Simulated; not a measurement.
# ClGaH6O2Si2: one molecule under many settings, part 2 of 2

Gaussian basis; the settings change from run to run. The steps go on from the part before.

### 8 PBE0-DH/aug-cc-pVDZ

This run has a point charge of 0.50 e beside it.

File in.yaml:

```yaml
crystal:
  periodic: [false, false, false]
  atoms:
    - {symbol: Si, position_ang: [-1.793235, 0.442687, -1.135366]}
    - {symbol: O, position_ang: [-1.566887, 0.758233, 0.456319]}
    - {symbol: Ga, position_ang: [-0.361969, 0.473259, 1.705018]}
    - {symbol: Cl, position_ang: [-0.783955, 1.024738, 3.692647]}
    - {symbol: O, position_ang: [1.188709, -0.263653, 1.324760]}
    - {symbol: Si, position_ang: [2.032284, -0.755245, 0.009067]}
    - {symbol: H, position_ang: [-1.141084, -0.841416, -1.516130]}
    - {symbol: H, position_ang: [-3.251446, 0.343831, -1.392627]}
    - {symbol: H, position_ang: [-1.215648, 1.532684, -1.964689]}
    - {symbol: H, position_ang: [1.723958, 0.105855, -1.166766]}
    - {symbol: H, position_ang: [3.480883, -0.659693, 0.316844]}
    - {symbol: H, position_ang: [1.688401, -2.161292, -0.329074]}
basis:
  gaussian: {orbitals: aug-cc-pVDZ, point_charges: [{charge: 0.50, position_ang: [6.115, -0.654, 0.262]}]}
hamiltonian: {xc: {name: PBE0-DH}}
output: {forces: true}
```

Launch:

```
$ dft run in.yaml --threads 4 --pin off --events-out ev --progress --plain --max-ram 11315MiB
```

The log of the run:

```text
Functional definition: PBE0-DH
  name "PBE0-DH"
  cite "Brémond & Adamo, J. Chem. Phys. 135, 024106 (2011) doi:10.1063/1.3604569"
  cite "Perdew, Burke & Ernzerhof, Phys. Rev. Lett. 77, 3865 (1996) doi:10.1103/PhysRevLett.77.3865"
  parameter a = 1/2
  parameter c = 1/8
  exchange = (1 - a)*pbe_x + a*exact_x
  correlation = (1 - c)*pbe_c + c*(mp2_os + mp2_ss)
2172 factors; integrals over basis functions are off by at most 5.9e-4 eV
mean field evaluation 1: about -84812.4874 eV, gradient 6.8e1 eV
mean field evaluation 2: about -84812.6422 eV, gradient 6.8e1 eV
mean field evaluation 4: about -84820.7093 eV, gradient 5.2e0 eV
mean field evaluation 8: about -84820.7821 eV, gradient 3.2e-1 eV
mean field evaluation 16: about -84820.7824 eV, gradient 8.2e-5 eV
mean field -84820.78237802 eV, -3117.1062588011 hartree, gradient 2.0e-6 eV, S^2 0.000000; 0 other end points of the search recorded, 0 dependent functions left out
26 core orbitals not correlated: weight in the atoms' cores, before any rotation towards them, 1.000 or more for the frozen orbitals, at most 0.000 for the correlated occupied ones
reference -84820.78243136 eV, -3117.1062607613 hartree; 23, 23 occupied and 168, 168 virtual orbitals, 2172 factors
second order -28.77553567 eV of doubles, -0.00000000 eV of singles
the calculation of the forces begins
Total energy: -84824.37937332 eV, -3117.2384459402 hartree
Atom 0 at    -1.793235     0.442687    -1.135366 Å, force    -0.250495    -0.233658    -1.274176 eV/Å
Atom 1 at    -1.566887     0.758233     0.456319 Å, force     0.115013     0.297372     1.265843 eV/Å
Atom 2 at    -0.361969     0.473259     1.705018 Å, force    -0.345877     0.117380    -0.032144 eV/Å
Atom 3 at    -0.783955     1.024738     3.692647 Å, force     0.020800     0.020488     0.119744 eV/Å
Atom 4 at     1.188709    -0.263653     1.324760 Å, force     0.036190     0.137073     0.824740 eV/Å
Atom 5 at     2.032284    -0.755245     0.009067 Å, force    -0.164358    -0.295950    -0.904802 eV/Å
Atom 6 at    -1.141084    -0.841416    -1.516130 Å, force     0.080768    -0.105931    -0.010639 eV/Å
Atom 7 at    -3.251446     0.343831    -1.392627 Å, force    -0.065080    -0.011746     0.007750 eV/Å
Atom 8 at    -1.215648     1.532684    -1.964689 Å, force     0.070990     0.073510    -0.030783 eV/Å
Atom 9 at     1.723958     0.105855    -1.166766 Å, force     0.121205     0.060008    -0.055485 eV/Å
Atom 10 at     3.480883    -0.659693     0.316844 Å, force     0.370843     0.022557     0.066558 eV/Å
Atom 11 at     1.688401    -2.161292    -0.329074 Å, force     0.105017    -0.081016     0.010951 eV/Å
Dipole moment:    -0.231945    -0.028906    -0.199949 e Å
```

It took 18 s on 4 threads of Intel Xeon Platinum 8488C, shared host; peak memory 0.99 GiB.

Largest force 1.319 eV/Å, dipole 1.48 D.

### 9 BLYP/cc-pVTZ-DK

Options: relativity set to scalar.

Edit in.yaml of step 8 so:

```diff
@@ -16,4 +16,3 @@
 basis:
-  gaussian: {orbitals: aug-cc-pVDZ, point_charges: [{charge: 0.50, position_ang: [6.115, -0.654, 0.262]}]}
-hamiltonian: {xc: {name: PBE0-DH}}
-output: {forces: true}
+  gaussian: {orbitals: cc-pVTZ-DK}
+hamiltonian: {xc: {name: BLYP}, pseudopotentials: {relativity: scalar}}
```

Launched as before.

The log of the run:

```text
Functional definition: BLYP
  name "BLYP"
  cite "Becke, Phys. Rev. A 38, 3098 (1988) doi:10.1103/PhysRevA.38.3098"
  cite "Lee, Yang & Parr, Phys. Rev. B 37, 785 (1988) doi:10.1103/PhysRevB.37.785"
  parameter beta = 0.0042
  parameter a = 0.04918
  parameter b = 0.132
  parameter c = 0.2533
  parameter d = 0.349
  exchange = b88_x(beta = beta)
  correlation = lyp_c(a = a, b = b, c = c, d = d)
1880 factors; their error is unknown
mean field evaluation 1: about -85432.6941 eV, gradient 1.0e2 eV
mean field evaluation 2: about -85319.4089 eV, gradient 2.4e2 eV
mean field evaluation 4: about -85448.3489 eV, gradient 2.5e1 eV
mean field evaluation 8: about -85449.6475 eV, gradient 3.1e-1 eV
mean field evaluation 16: about -85449.5711 eV, gradient 2.5e-4 eV
mean field -85449.57111626 eV, -3140.2138187232 hartree, gradient 7.8e-5 eV, S^2 0.000000; 0 other end points of the search recorded, 0 dependent functions left out
reference -85449.57156988 eV, -3140.2138353932 hartree; 49, 49 occupied and 240, 240 virtual orbitals, 1880 factors
Total energy: -85449.57156988 eV, -3140.2138353932 hartree
Relativity: scalar
```

Run time: 2.8 s. Hardware: 4 threads of Intel Xeon Platinum 8488C, shared host.

### 10 RPBE/pcseg-2

Options: D3(BJ) dispersion, high accuracy.

Edit in.yaml of step 9 so:

```diff
@@ -16,3 +16,5 @@
 basis:
-  gaussian: {orbitals: cc-pVTZ-DK}
-hamiltonian: {xc: {name: BLYP}, pseudopotentials: {relativity: scalar}}
+  gaussian: {orbitals: pcseg-2}
+hamiltonian: {xc: {name: RPBE}, dispersion: d3bj}
+accuracy: high
+output: {forces: true}
```

Launched as before.

The log of the run:

```text
Functional definition: RPBE
  name "RPBE"
  cite "Hammer, Hansen & Nørskov, Phys. Rev. B 59, 7413 (1999) doi:10.1103/PhysRevB.59.7413"
  cite "Perdew, Burke & Ernzerhof, Phys. Rev. Lett. 77, 3865 (1996) doi:10.1103/PhysRevLett.77.3865"
  parameter kappa = 0.804
  parameter beta = 0.06672455060314922
  exchange = rpbe_x(kappa = kappa, mu = beta*pi^2/3)
  correlation = pbe_c(beta = beta)
5158 factors; integrals over basis functions are off by at most 1.9e-8 eV
mean field evaluation 1: about -84835.7275 eV, gradient 9.8e1 eV
mean field evaluation 2: about -84730.5012 eV, gradient 2.3e2 eV
mean field evaluation 4: about -84850.6295 eV, gradient 2.2e1 eV
mean field evaluation 8: about -84851.5977 eV, gradient 3.4e-1 eV
mean field evaluation 16: about -84851.5980 eV, gradient 3.9e-4 eV
mean field -84851.59801794 eV, -3118.2387126806 hartree, gradient 7.7e-9 eV, S^2 0.000000; 0 other end points of the search recorded, 0 dependent functions left out
the calculation of the forces begins
reference -84851.59802336 eV, -3118.2387128796 hartree; 49, 49 occupied and 240, 240 virtual orbitals, 5158 factors
Total energy: -84853.40815497 eV, -3118.3052339894 hartree
Atom 0 at    -1.793235     0.442687    -1.135366 Å, force     0.080320    -0.115159    -0.267389 eV/Å
Atom 1 at    -1.566887     0.758233     0.456319 Å, force    -0.426627     0.263296     0.171760 eV/Å
Atom 2 at    -0.361969     0.473259     1.705018 Å, force     0.004609    -0.006104    -0.021931 eV/Å
Atom 3 at    -0.783955     1.024738     3.692647 Å, force    -0.073592     0.096232     0.346775 eV/Å
Atom 4 at     1.188709    -0.263653     1.324760 Å, force     0.299906    -0.097363     0.425736 eV/Å
Atom 5 at     2.032284    -0.755245     0.009067 Å, force     0.039172    -0.041714    -0.296210 eV/Å
Atom 6 at    -1.141084    -0.841416    -1.516130 Å, force     0.067468    -0.135400    -0.054876 eV/Å
Atom 7 at    -3.251446     0.343831    -1.392627 Å, force    -0.172565    -0.012017    -0.037301 eV/Å
Atom 8 at    -1.215648     1.532684    -1.964689 Å, force     0.063601     0.121618    -0.110612 eV/Å
Atom 9 at     1.723958     0.105855    -1.166766 Å, force    -0.025817     0.083749    -0.135289 eV/Å
Atom 10 at     3.480883    -0.659693     0.316844 Å, force     0.174070     0.008375     0.030970 eV/Å
Atom 11 at     1.688401    -2.161292    -0.329074 Å, force    -0.030546    -0.165514    -0.051633 eV/Å
Dipole moment:     0.037215    -0.048928    -0.176105 e Å
```

It took 20 s on 4 threads of Intel Xeon Platinum 8488C, shared host; peak memory 2.2 GiB.

Largest force 0.530 eV/Å, dipole 0.90 D.

### 11 The runs in one table

| level | charge | multiplicity | geometry | functions | energy (eV) | time |
| --- | --- | --- | --- | --- | --- | --- |
| wB97X/STO-3G | 0 | 1 | shaken, point charge | 61 | -83846.536 | 2.5 s |
| revPBE/cc-pVTZ-DK | 0 | 1 | relaxed | 289 | -85438.104 | 2.7 s |
| CAM-B3LYP/aug-pcseg-2 | 0 | 1 | relaxed | 439 | -84860.660 | 15 s |
| RPA/def2-mTZVPP | 0 | 1 | shaken | 195 | -84764.058 | 3.9 s |
| B97M-V/def2-TZVPD | 0 | 1 | shaken | 320 | -84831.854 | 13 s |
| LC-wPBE/pcseg-2 | 1 | 2 | scaled | 289 | -84825.636 | 25 s |
| PBE0-DH/aug-cc-pVDZ | 0 | 1 | relaxed, point charge | 217 | -84824.379 | 18 s |
| BLYP/cc-pVTZ-DK | 0 | 1 | relaxed | 289 | -85449.572 | 2.8 s |
| RPBE/pcseg-2 | 0 | 1 | relaxed | 289 | -84853.408 | 20 s |

### 12 Outcome

This closing draws on all 2 parts.

| quantity | value |
| --- | --- |
| runs | 9 |
| quickest | wB97X/STO-3G, 2.5 s |
| slowest | LC-wPBE/pcseg-2, 25 s |
| spread of total energies, same state and geometry | 596.2 eV |
| dipole, same state and geometry | 0.90 to 1.02 D |

In words: Run time spans a factor of 10, from wB97X/STO-3G to LC-wPBE/pcseg-2. The jobs differ in tasks and options as well as level. The totals spread over 596 eV; they can't be compared across methods or bases. Some of these runs are scalar-relativistic and others not, which shifts the totals of all-electron atoms past neon by eV; core potentials, where a basis has them, take the core out of the total altogether. At the PBE0-D4/def2-TZVP geometry and in the same state, runs without warnings or point charges leave forces up to 0.53 eV/Å (RPBE/pcseg-2), against 13.2 eV/Å where the atoms were moved.
